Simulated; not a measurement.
# In: energies, forces and stress near the listed structure

How do energy, forces, pressure and gap of In change under moves of single atoms, further strains and shifts, swapped elements? Each case is one self-consistent run.

Method: DFT PBEsol, scalar-relativistic, plane waves, PAW.

1 further run of the same task is left out (set aside as unsound or not needed).

**1. The system as given**

It takes space group I4/mmm (No. 139, tetragonal). Conventional cell: a = 3.252 Å, b = 3.252 Å, c = 4.948 Å, α = 90.00°, β = 90.00°, γ = 90.00°. Around In (site symmetry 4/mmm) lie 12 In at 3.25 to 3.38 Å.

As a file:

```cif
data_structure
_symmetry_space_group_name_H-M 'I4/mmm'
_symmetry_Int_Tables_number 139
_cell_length_a 3.2523
_cell_length_b 3.2523
_cell_length_c 4.9479
_cell_angle_alpha 90.000
_cell_angle_beta 90.000
_cell_angle_gamma 90.000
_cell_volume 52.34
loop_
_atom_site_label
_atom_site_type_symbol
_atom_site_symmetry_multiplicity
_atom_site_Wyckoff_symbol
_atom_site_fract_x
_atom_site_fract_y
_atom_site_fract_z
_atom_site_occupancy
In1 In 2 a 0.00000 0.00000 0.00000 1
```

The structure comes from the Crystallography Open Database.

**2. One element swapped, cell strained: In → Sc, first probe**

What differs from the listed cell: Sc takes all sites of In, and lengths are scaled by 1.118 as a first guess of the size; strain xx, yy, zz, yz, xz, xy = +0.7, +0.7, +0.7, +0.0, +0.0, +0.0 %.

input.yaml reads:

```yaml
crystal:
  lattice:
    - [-1.8320695119, 1.8320695119, 2.7872264976]
    - [1.8320695119, -1.8320695119, 2.7872264976]
    - [1.8320695119, 1.8320695119, -2.7872264976]
  atoms:
    - { symbol: Sc, position: [0.0, 0.0, 0.0] }
basis:
  ecutwfc: 420
kpoints:
  mp_grid: { grid: [8, 8, 8] }
hamiltonian:
  xc: pbesol
scf:
  occupations: { method: gaussian, width: 0.1 }
output:
  forces: true
  stress: true
  eigenvalues: true
```

The log of the run, cut to the lines that bear on the results:

```text
[...]
SCF converged after 6 iterations
Free energy (F): -2110.622269 eV
[...]
E sigma→0 (E₀):  -2110.614886 eV
Entropy (-TS):   -0.014766 eV (-14.766 meV/atom)
Fermi energy:    5.229491 eV
[...]
--- Forces (eV/Å), atoms counted from 1 ---
  atom   1  Sc     0.00000000     0.00000000     0.00000000
[...]
--- Stress (GPa, compression-positive) ---
      -10.935854       0.000000       0.000000
        0.000000     -10.935854       0.000000
        0.000000       0.000000     -12.493542
  P = ⅓ Tr σ = -11.4551 GPa (-114.551 kbar)
--- Band table (eV; the first three rows and the last of 59) ---
  k-point 0: bands = ["-45.1001", "-23.7100", "-23.7093", "-23.7093", "0.9571", "6.0171", "6.3195", "6.3195", "6.7956", "7.1166"]
[...]
```

Wall time 1.5 s (1 thread of an Arm CPU, shared host); peak memory 0.29 GiB.

**3. One element swapped, cell strained: In → Sc**

input.yaml: that of step 2 with these lines changed.

```diff
@@ -10,3 +10,3 @@
 kpoints:
-  mp_grid: { grid: [8, 8, 8] }
+  mp_grid: { grid: [16, 16, 16] }
 hamiltonian:
```

The log of the run, cut to the lines that bear on the results:

```text
Warning: RAYON_NUM_THREADS=1 ignored (pool sized by the plan → 1); use --threads N
[...]
Pseudopotentials: kind: paw
Pseudopotential: Sc, paw, valence charge 11, recommended cutoff 420 eV (normal), Sc.paw
Functional definition: PBEsol
[...]
Crystal: 1 atoms, lattice volume = 37.421 Å³
Basis set: ecut = 420 eV, 733 PW (Γ), exchange–correlation on 54×54×54 points (8 copies of the dense FFT grid, shifted against one another)
Bands: 10, of which v1, the nominal top of the filled ones, is band 6 counted from 1 (5 counted from 0)
Symmetry: 16 space group operations
Space group: I4/mmm (ITA 139), of the structure as read, at distance tolerance 3.3e-5 Å
k-points: 349 of 4096
[...]
SCF iter   1: F=—  HF=-2110.623702 eV  |F-HF|=—  |Δ(HF+E_count)|=         —  Δρ=2.93e-3  dr2=3.42e-3  ethr=1.77e-3  ⟨swp⟩=4.1  Hψ=17741  notcnv=0
[...]
SCF iter   6: F=-2110.622522 eV  HF=-2110.622522 eV  |F-HF|=1.34e-10  |Δ(HF+E_count)|=  9.62e-10  Δρ=9.11e-7  dr2=2.55e-10  ethr=1.10e-10  ⟨swp⟩=1.4  Hψ=10896  notcnv=0
[...]
SCF converged after 6 iterations
Free energy (F): -2110.622522 eV
[...]
E sigma→0 (E₀):  -2110.614803 eV
Entropy (-TS):   -0.015437 eV (-15.437 meV/atom)
Fermi energy:    5.226505 eV
[...]
--- Forces (eV/Å), atoms counted from 1 ---
  atom   1  Sc     0.00000000     0.00000000     0.00000000
[...]
--- Stress (GPa, compression-positive) ---
      -10.938114       0.000000       0.000000
        0.000000     -10.938114      -0.000000
       -0.000000      -0.000000     -12.516138
  P = ⅓ Tr σ = -11.4641 GPa (-114.641 kbar)
--- Band table (eV; the first three rows and the last of 349) ---
  k-point 0: bands = ["-45.0960", "-23.7060", "-23.7055", "-23.7055", "0.9572", "6.0197", "6.3221", "6.3221", "6.7981", "7.1191"]
[...]
```

Run time: 7.2 s. Hardware: 1 thread of an Arm CPU, shared host; peak memory 0.4 GiB.

**4. Substitution of an element, cell strained: In → Al, first probe**

The change: Al takes all sites of In, and lengths are scaled by 0.911 as a first guess of the size; strain xx, yy, zz, yz, xz, xy = -2.0, -2.0, -0.5, +0.0, +0.0, +0.0 %.

input.yaml reads:

```yaml
crystal:
  lattice:
    - [-1.4515982803, 1.4515982803, 2.2422114797]
    - [1.4515982803, -1.4515982803, 2.2422114797]
    - [1.4515982803, 1.4515982803, -2.2422114797]
  atoms:
    - { symbol: Al, position: [0.0, 0.0, 0.0] }
basis:
  ecutwfc: 420
kpoints:
  mp_grid: { grid: [8, 8, 8] }
hamiltonian:
  xc: pbesol
scf:
  occupations: { method: gaussian, width: 0.1 }
output:
  forces: true
  stress: true
  eigenvalues: true
```

The log of the run, cut to the lines that bear on the results:

```text
[...]
SCF converged after 6 iterations
Free energy (F): -524.442179 eV
[...]
E sigma→0 (E₀):  -524.440956 eV
Entropy (-TS):   -0.002447 eV (-2.447 meV/atom)
Fermi energy:    6.432048 eV
[...]
--- Forces (eV/Å), atoms counted from 1 ---
  atom   1  Al     0.00000000     0.00000000     0.00000000
[...]
--- Stress (GPa, compression-positive) ---
       -7.403006       0.000000      -0.000000
        0.000000      -7.403006      -0.000000
        0.000000      -0.000000     -10.953672
  P = ⅓ Tr σ = -8.5866 GPa (-85.866 kbar)
--- Band table (eV; the first three rows and the last of 59) ---
  k-point 0: bands = ["-3.6745", "17.8250", "18.7442", "18.7442", "18.9193", "18.9193"]
[...]
```

Wall time 0.83 s (1 thread of an Arm CPU, shared host); peak memory 0.24 GiB.

**5. One element swapped, cell strained: In → Al**

input.yaml: that of step 4 with these lines changed.

```diff
@@ -10,3 +10,3 @@
 kpoints:
-  mp_grid: { grid: [8, 8, 8] }
+  mp_grid: { grid: [20, 20, 20] }
 hamiltonian:
```

The log of the run, cut to the lines that bear on the results:

```text
Warning: RAYON_NUM_THREADS=1 ignored (pool sized by the plan → 1); use --threads N
[...]
[... 1 set-up line as earlier in the session ...]
Pseudopotential: Al, paw, valence charge 3, recommended cutoff 420 eV (normal), Al.paw
[... 1 set-up line as earlier in the session ...]
[...]
Crystal: 1 atoms, lattice volume = 18.899 Å³
Basis set: ecut = 420 eV, 371 PW (Γ), exchange–correlation on 48×48×48 points (8 copies of the dense FFT grid, shifted against one another)
Bands: 6, of which v1, the nominal top of the filled ones, is band 2 counted from 1 (1 counted from 0)
[... 1 set-up line as earlier in the session ...]
Space group: I4/mmm (ITA 139), of the structure as read, at distance tolerance 2.7e-5 Å
k-points: 641 of 8000
[...]
SCF iter   1: F=—  HF=-524.452298 eV  |F-HF|=—  |Δ(HF+E_count)|=         —  Δρ=1.02e-3  dr2=1.96e-4  ethr=1.77e-3  ⟨swp⟩=4.7  Hψ=33300  notcnv=0
[...]
SCF iter   6: F=-524.452262 eV  HF=-524.452262 eV  |F-HF|=1.14e-13  |Δ(HF+E_count)|=  1.15e-11  Δρ=2.26e-8  dr2=1.14e-13  ethr=1.00e-12  ⟨swp⟩=2.0  Hψ=12448  notcnv=0
[...]
SCF converged after 6 iterations
Free energy (F): -524.452262 eV
[...]
E sigma→0 (E₀):  -524.450833 eV
Entropy (-TS):   -0.002859 eV (-2.859 meV/atom)
Fermi energy:    6.503264 eV
[...]
--- Forces (eV/Å), atoms counted from 1 ---
  atom   1  Al     0.00000000     0.00000000    -0.00000000
[...]
--- Stress (GPa, compression-positive) ---
       -7.670986       0.000000      -0.000000
        0.000000      -7.670986      -0.000000
       -0.000000      -0.000000     -10.404492
  P = ⅓ Tr σ = -8.5822 GPa (-85.822 kbar)
--- Band table (eV; the first three rows and the last of 641) ---
  k-point 0: bands = ["-3.6743", "17.8285", "18.7425", "18.7425", "18.9216", "18.9216"]
[...]
```

It took 5.5 s on 1 thread of an Arm CPU, shared host; peak memory 0.35 GiB.

**6. A distortion that keeps the symmetry**

Against the listed cell: strain xx, yy, zz, yz, xz, xy = -2.0, -2.0, -0.5, +0.0, +0.0, +0.0 %.

input.yaml reads:

```yaml
crystal:
  lattice:
    - [-1.5942286755, 1.5942286755, 2.4624956115]
    - [1.5942286755, -1.5942286755, 2.4624956115]
    - [1.5942286755, 1.5942286755, -2.4624956115]
  atoms:
    - { symbol: In, position: [0.0, 0.0, 0.0] }
basis:
  ecutwfc: 420
kpoints:
  mp_grid: { grid: [16, 16, 16] }
hamiltonian:
  xc: pbesol
scf:
  occupations: { method: gaussian, width: 0.1 }
output:
  forces: true
  stress: true
  eigenvalues: true
  populations: true
```

The log of the run, cut to the lines that bear on the results:

```text
Warning: RAYON_NUM_THREADS=1 ignored (pool sized by the plan → 1); use --threads N
[...]
[... 1 set-up line as earlier in the session ...]
Pseudopotential: In, paw, valence charge 13, recommended cutoff 420 eV (normal), In.paw
[... 1 set-up line as earlier in the session ...]
[...]
Crystal: 1 atoms, lattice volume = 25.034 Å³
Basis set: ecut = 420 eV, 493 PW (Γ), exchange–correlation on 48×48×48 points (8 copies of the dense FFT grid, shifted against one another)
Bands: 11, of which v1, the nominal top of the filled ones, is band 7 counted from 1 (6 counted from 0)
[... 1 set-up line as earlier in the session ...]
Space group: I4/mmm (ITA 139), of the structure as read, at distance tolerance 2.9e-5 Å
k-points: 349 of 4096
[...]
SCF iter   1: F=—  HF=-5525.410385 eV  |F-HF|=—  |Δ(HF+E_count)|=         —  Δρ=3.30e-3  dr2=2.50e-3  ethr=1.77e-3  ⟨swp⟩=4.9  Hψ=22613  notcnv=0
[...]
SCF iter   6: F=-5525.408511 eV  HF=-5525.408511 eV  |F-HF|=4.18e-11  |Δ(HF+E_count)|=   2.22e-9  Δρ=1.12e-6  dr2=1.60e-10  ethr=3.39e-11  ⟨swp⟩=3.8  Hψ=17578  notcnv=0
[...]
SCF converged after 6 iterations
Free energy (F): -5525.408511 eV
[...]
E sigma→0 (E₀):  -5525.407459 eV
Entropy (-TS):   -0.002104 eV (-2.104 meV/atom)
Fermi energy:    10.740436 eV
[...]
--- Forces (eV/Å), atoms counted from 1 ---
  atom   1  In     0.00000000     0.00000000    -0.00000000
[...]
--- Stress (GPa, compression-positive) ---
        0.786163      -0.000000      -0.000000
       -0.000000       0.786163       0.000000
        0.000000      -0.000000       1.226736
  P = ⅓ Tr σ = 0.9330 GPa (9.330 kbar)
--- Band table (eV; the first three rows and the last of 349) ---
  k-point 0: bands = ["-3.9867", "-3.8398", "-3.8398", "-3.7682", "-3.6283", "0.8437", "21.6343", "21.6343", "21.8549", "22.4068", "25.0629"]
[...]
--- Löwdin populations: 1 site ---
  site symbol       q [e]
     0     In     12.9803
  spilling = 0.001518 (of n_electrons = 13.000000)
```

Wall time 8.1 s (1 thread of an Arm CPU, shared host); peak memory 0.35 GiB.

Site by site:

```tsv
atom	Löwdin electrons
In1	12.98
```

**7. A change within the space group**

What differs from the listed cell: strain xx, yy, zz, yz, xz, xy = -4.1, -4.1, -2.6, +0.0, +0.0, +0.0 %.

input.yaml reads:

```yaml
crystal:
  lattice:
    - [-1.5598518645, 1.5598518645, 2.4101963085]
    - [1.5598518645, -1.5598518645, 2.4101963085]
    - [1.5598518645, 1.5598518645, -2.4101963085]
  atoms:
    - { symbol: In, position: [0.0, 0.0, 0.0] }
basis:
  ecutwfc: 420
kpoints:
  mp_grid: { grid: [16, 16, 16] }
hamiltonian:
  xc: pbesol
scf:
  occupations: { method: gaussian, width: 0.1 }
output:
  forces: true
  stress: true
  eigenvalues: true
```

The log of the run, cut to the lines that bear on the results:

```text
Warning: RAYON_NUM_THREADS=1 ignored (pool sized by the plan → 1); use --threads N
[...]
[... 3 set-up lines as earlier in the session ...]
[...]
Crystal: 1 atoms, lattice volume = 23.457 Å³
Basis set: ecut = 420 eV, 461 PW (Γ), exchange–correlation on 48×48×48 points (8 copies of the dense FFT grid, shifted against one another)
Bands: 11, of which v1, the nominal top of the filled ones, is band 7 counted from 1 (6 counted from 0)
[... 2 set-up lines as earlier in the session ...]
k-points: 349 of 4096
[...]
SCF iter   1: F=—  HF=-5525.383662 eV  |F-HF|=—  |Δ(HF+E_count)|=         —  Δρ=3.44e-3  dr2=2.32e-3  ethr=1.77e-3  ⟨swp⟩=5.0  Hψ=22654  notcnv=0
[...]
SCF iter   6: F=-5525.381891 eV  HF=-5525.381891 eV  |F-HF|=3.02e-8  |Δ(HF+E_count)|=   7.49e-7  Δρ=1.46e-5  dr2=2.77e-8  ethr=7.69e-10  ⟨swp⟩=5.3  Hψ=16268  notcnv=0
[...]
SCF converged after 6 iterations
Free energy (F): -5525.381891 eV
[...]
E sigma→0 (E₀):  -5525.380959 eV
Entropy (-TS):   -0.001863 eV (-1.863 meV/atom)
Fermi energy:    11.748972 eV
[...]
--- Forces (eV/Å), atoms counted from 1 ---
  atom   1  In     0.00000000     0.00000000     0.00000000
[...]
--- Stress (GPa, compression-positive) ---
        4.643227      -0.000000      -0.000000
       -0.000000       4.643227       0.000000
       -0.000000       0.000000       4.859993
  P = ⅓ Tr σ = 4.7155 GPa (47.155 kbar)
--- Band table (eV; the first three rows and the last of 349) ---
  k-point 0: bands = ["-3.1077", "-2.9349", "-2.9349", "-2.8483", "-2.6835", "1.3436", "23.2183", "23.2183", "23.4696", "23.5157", "26.6641"]
[...]
```

It took 6 s on 1 thread of an Arm CPU, shared host; peak memory 0.36 GiB.

**8. One atom moved**

What differs from the listed cell: atom 1 (In) moved by 0.23 Å.

input.yaml reads:

```yaml
crystal:
  lattice:
    - [-1.62615, 1.62615, 2.47395]
    - [1.62615, -1.62615, 2.47395]
    - [1.62615, 1.62615, -2.47395]
  atoms:
    - { symbol: In, position: [0.0454738374, 0.0454738374, 0.0] }
basis:
  ecutwfc: 420
kpoints:
  mp_grid: { grid: [16, 16, 16] }
hamiltonian:
  xc: pbesol
scf:
  occupations: { method: gaussian, width: 0.1 }
output:
  forces: true
  stress: true
  eigenvalues: true
```

The log of the run, cut to the lines that bear on the results:

```text
Warning: RAYON_NUM_THREADS=1 ignored (pool sized by the plan → 1); use --threads N
[...]
[... 3 set-up lines as earlier in the session ...]
[...]
Crystal: 1 atoms, lattice volume = 26.168 Å³
Basis set: ecut = 420 eV, 533 PW (Γ), exchange–correlation on 48×48×48 points (8 copies of the dense FFT grid, shifted against one another)
Bands: 11, of which v1, the nominal top of the filled ones, is band 7 counted from 1 (6 counted from 0)
[... 1 set-up line as earlier in the session ...]
Space group: I4/mmm (ITA 139), of the structure as read, at distance tolerance 3.0e-5 Å
k-points: 349 of 4096
[...]
SCF iter   1: F=—  HF=-5525.409181 eV  |F-HF|=—  |Δ(HF+E_count)|=         —  Δρ=3.05e-3  dr2=2.42e-3  ethr=1.77e-3  ⟨swp⟩=4.9  Hψ=22566  notcnv=0
[...]
SCF iter   6: F=-5525.407277 eV  HF=-5525.407277 eV  |F-HF|=1.09e-11  |Δ(HF+E_count)|=   2.60e-9  Δρ=1.04e-6  dr2=1.56e-10  ethr=1.06e-10  ⟨swp⟩=4.1  Hψ=16741  notcnv=0
[...]
SCF converged after 6 iterations
Free energy (F): -5525.407277 eV
[...]
E sigma→0 (E₀):  -5525.406295 eV
Entropy (-TS):   -0.001964 eV (-1.964 meV/atom)
Fermi energy:    10.113481 eV
[...]
--- Forces (eV/Å), atoms counted from 1 ---
  atom   1  In     0.00000000    -0.00000000     0.00000000
[...]
--- Stress (GPa, compression-positive) ---
       -1.126057      -0.000000      -0.000000
       -0.000000      -1.126057       0.000000
       -0.000000       0.000000      -0.876311
  P = ⅓ Tr σ = -1.0428 GPa (-10.428 kbar)
--- Band table (eV; the first three rows and the last of 349) ---
  k-point 0: bands = ["-4.5437", "-4.4367", "-4.4367", "-4.3538", "-4.2503", "0.5227", "20.5979", "20.5979", "20.7686", "21.6540", "24.0254"]
[...]
```

It took 6.3 s on 1 thread of an Arm CPU, shared host; peak memory 0.36 GiB.

**9. A distortion of lower symmetry**

Against the listed cell: strain xx, yy, zz, yz, xz, xy = +4.7, +1.2, -6.0, +0.0, +0.0, +3.3 %.

input.yaml reads:

```yaml
crystal:
  lattice:
    - [-1.648428255, 1.5927326175, 2.324473941]
    - [1.648428255, -1.5927326175, 2.324473941]
    - [1.755754155, 1.7000585175, -2.324473941]
  atoms:
    - { symbol: In, position: [0.0, 0.0, 0.0] }
basis:
  ecutwfc: 420
kpoints:
  mp_grid: { grid: [14, 14, 14] }
hamiltonian:
  xc: pbesol
scf:
  occupations: { method: gaussian, width: 0.1 }
output:
  forces: true
  stress: true
  eigenvalues: true
  populations: true
```

The log of the run, cut to the lines that bear on the results:

```text
Warning: RAYON_NUM_THREADS=1 ignored (pool sized by the plan → 1); use --threads N
[...]
[... 3 set-up lines as earlier in the session ...]
[...]
Crystal: 1 atoms, lattice volume = 26.029 Å³
Basis set: ecut = 420 eV, 525 PW (Γ), exchange–correlation on 48×48×48 points (8 copies of the dense FFT grid, shifted against one another)
Bands: 11, of which v1, the nominal top of the filled ones, is band 7 counted from 1 (6 counted from 0)
Symmetry: 4 space group operations
Space group: C2/m (ITA 12), of the structure as read, at distance tolerance 3.0e-5 Å
k-points: 744 of 2744
[...]
SCF iter   1: F=—  HF=-5525.410719 eV  |F-HF|=—  |Δ(HF+E_count)|=         —  Δρ=3.08e-3  dr2=2.45e-3  ethr=1.77e-3  ⟨swp⟩=5.0  Hψ=48205  notcnv=0
[...]
SCF iter   6: F=-5525.408817 eV  HF=-5525.408817 eV  |F-HF|=1.55e-11  |Δ(HF+E_count)|=  1.75e-10  Δρ=1.09e-6  dr2=1.61e-10  ethr=7.09e-11  ⟨swp⟩=3.9  Hψ=35100  notcnv=0
[...]
SCF converged after 6 iterations
Free energy (F): -5525.408817 eV
[...]
E sigma→0 (E₀):  -5525.407903 eV
Entropy (-TS):   -0.001828 eV (-1.828 meV/atom)
Fermi energy:    10.183736 eV
[...]
--- Forces (eV/Å), atoms counted from 1 ---
  atom   1  In     0.00000000     0.00000000     0.00000000
[...]
--- Stress (GPa, compression-positive) ---
       -0.944524       0.183221      -0.000000
        0.183221      -0.435492       0.000000
       -0.000000       0.000000      -1.041453
  P = ⅓ Tr σ = -0.8072 GPa (-8.072 kbar)
--- Band table (eV; the first three rows and the last of 744) ---
  k-point 0: bands = ["-4.4616", "-4.3903", "-4.3621", "-4.2676", "-4.1861", "0.5600", "20.3352", "20.5910", "21.2493", "21.8795", "23.7715"]
[...]
--- Löwdin populations: 1 site ---
  site symbol       q [e]
     0     In     12.9809
  spilling = 0.001471 (of n_electrons = 13.000000)
```

Run time: 16 s. Hardware: 1 thread of an Arm CPU, shared host; peak memory 0.46 GiB.

By site:

```tsv
atom	Löwdin electrons
In1	12.98
```

**10. Results**

| step | case | energy (meV/atom) | pressure (GPa) | largest force (eV/Å) | gap on the mesh (eV) |
| --- | --- | --- | --- | --- | --- |
| 3 | one element swapped, cell strained: In → Sc | n/a | -11.5 | 0.00 | 0.00 |
| 5 | one element swapped, cell strained: In → Al | n/a | -8.6 | 0.00 | 0.00 |
| 6 | a distortion that keeps the symmetry | +0.0 | 0.9 | 0.00 | 0.00 |
| 7 | a change within the space group | +26.5 | 4.7 | 0.00 | 0.00 |
| 8 | one atom moved | +1.2 | -1.0 | 0.00 | 0.00 |
| 9 | a distortion of lower symmetry | -0.4* | -0.8 | 0.00 | 0.00 |

Energies are counted from step 6, with the smearing taken to zero; a star marks another k mesh, which can shift energies by itself, so starred rows don't rank against the others. Other atoms or functionals have another zero of energy (n/a). A gap of 0.00 means none on the mesh at this level.

With one atom in the cell, moving it shifts the whole crystal, so no force arises from that. The distorted cells of the listed formula and level show no gap on the mesh.
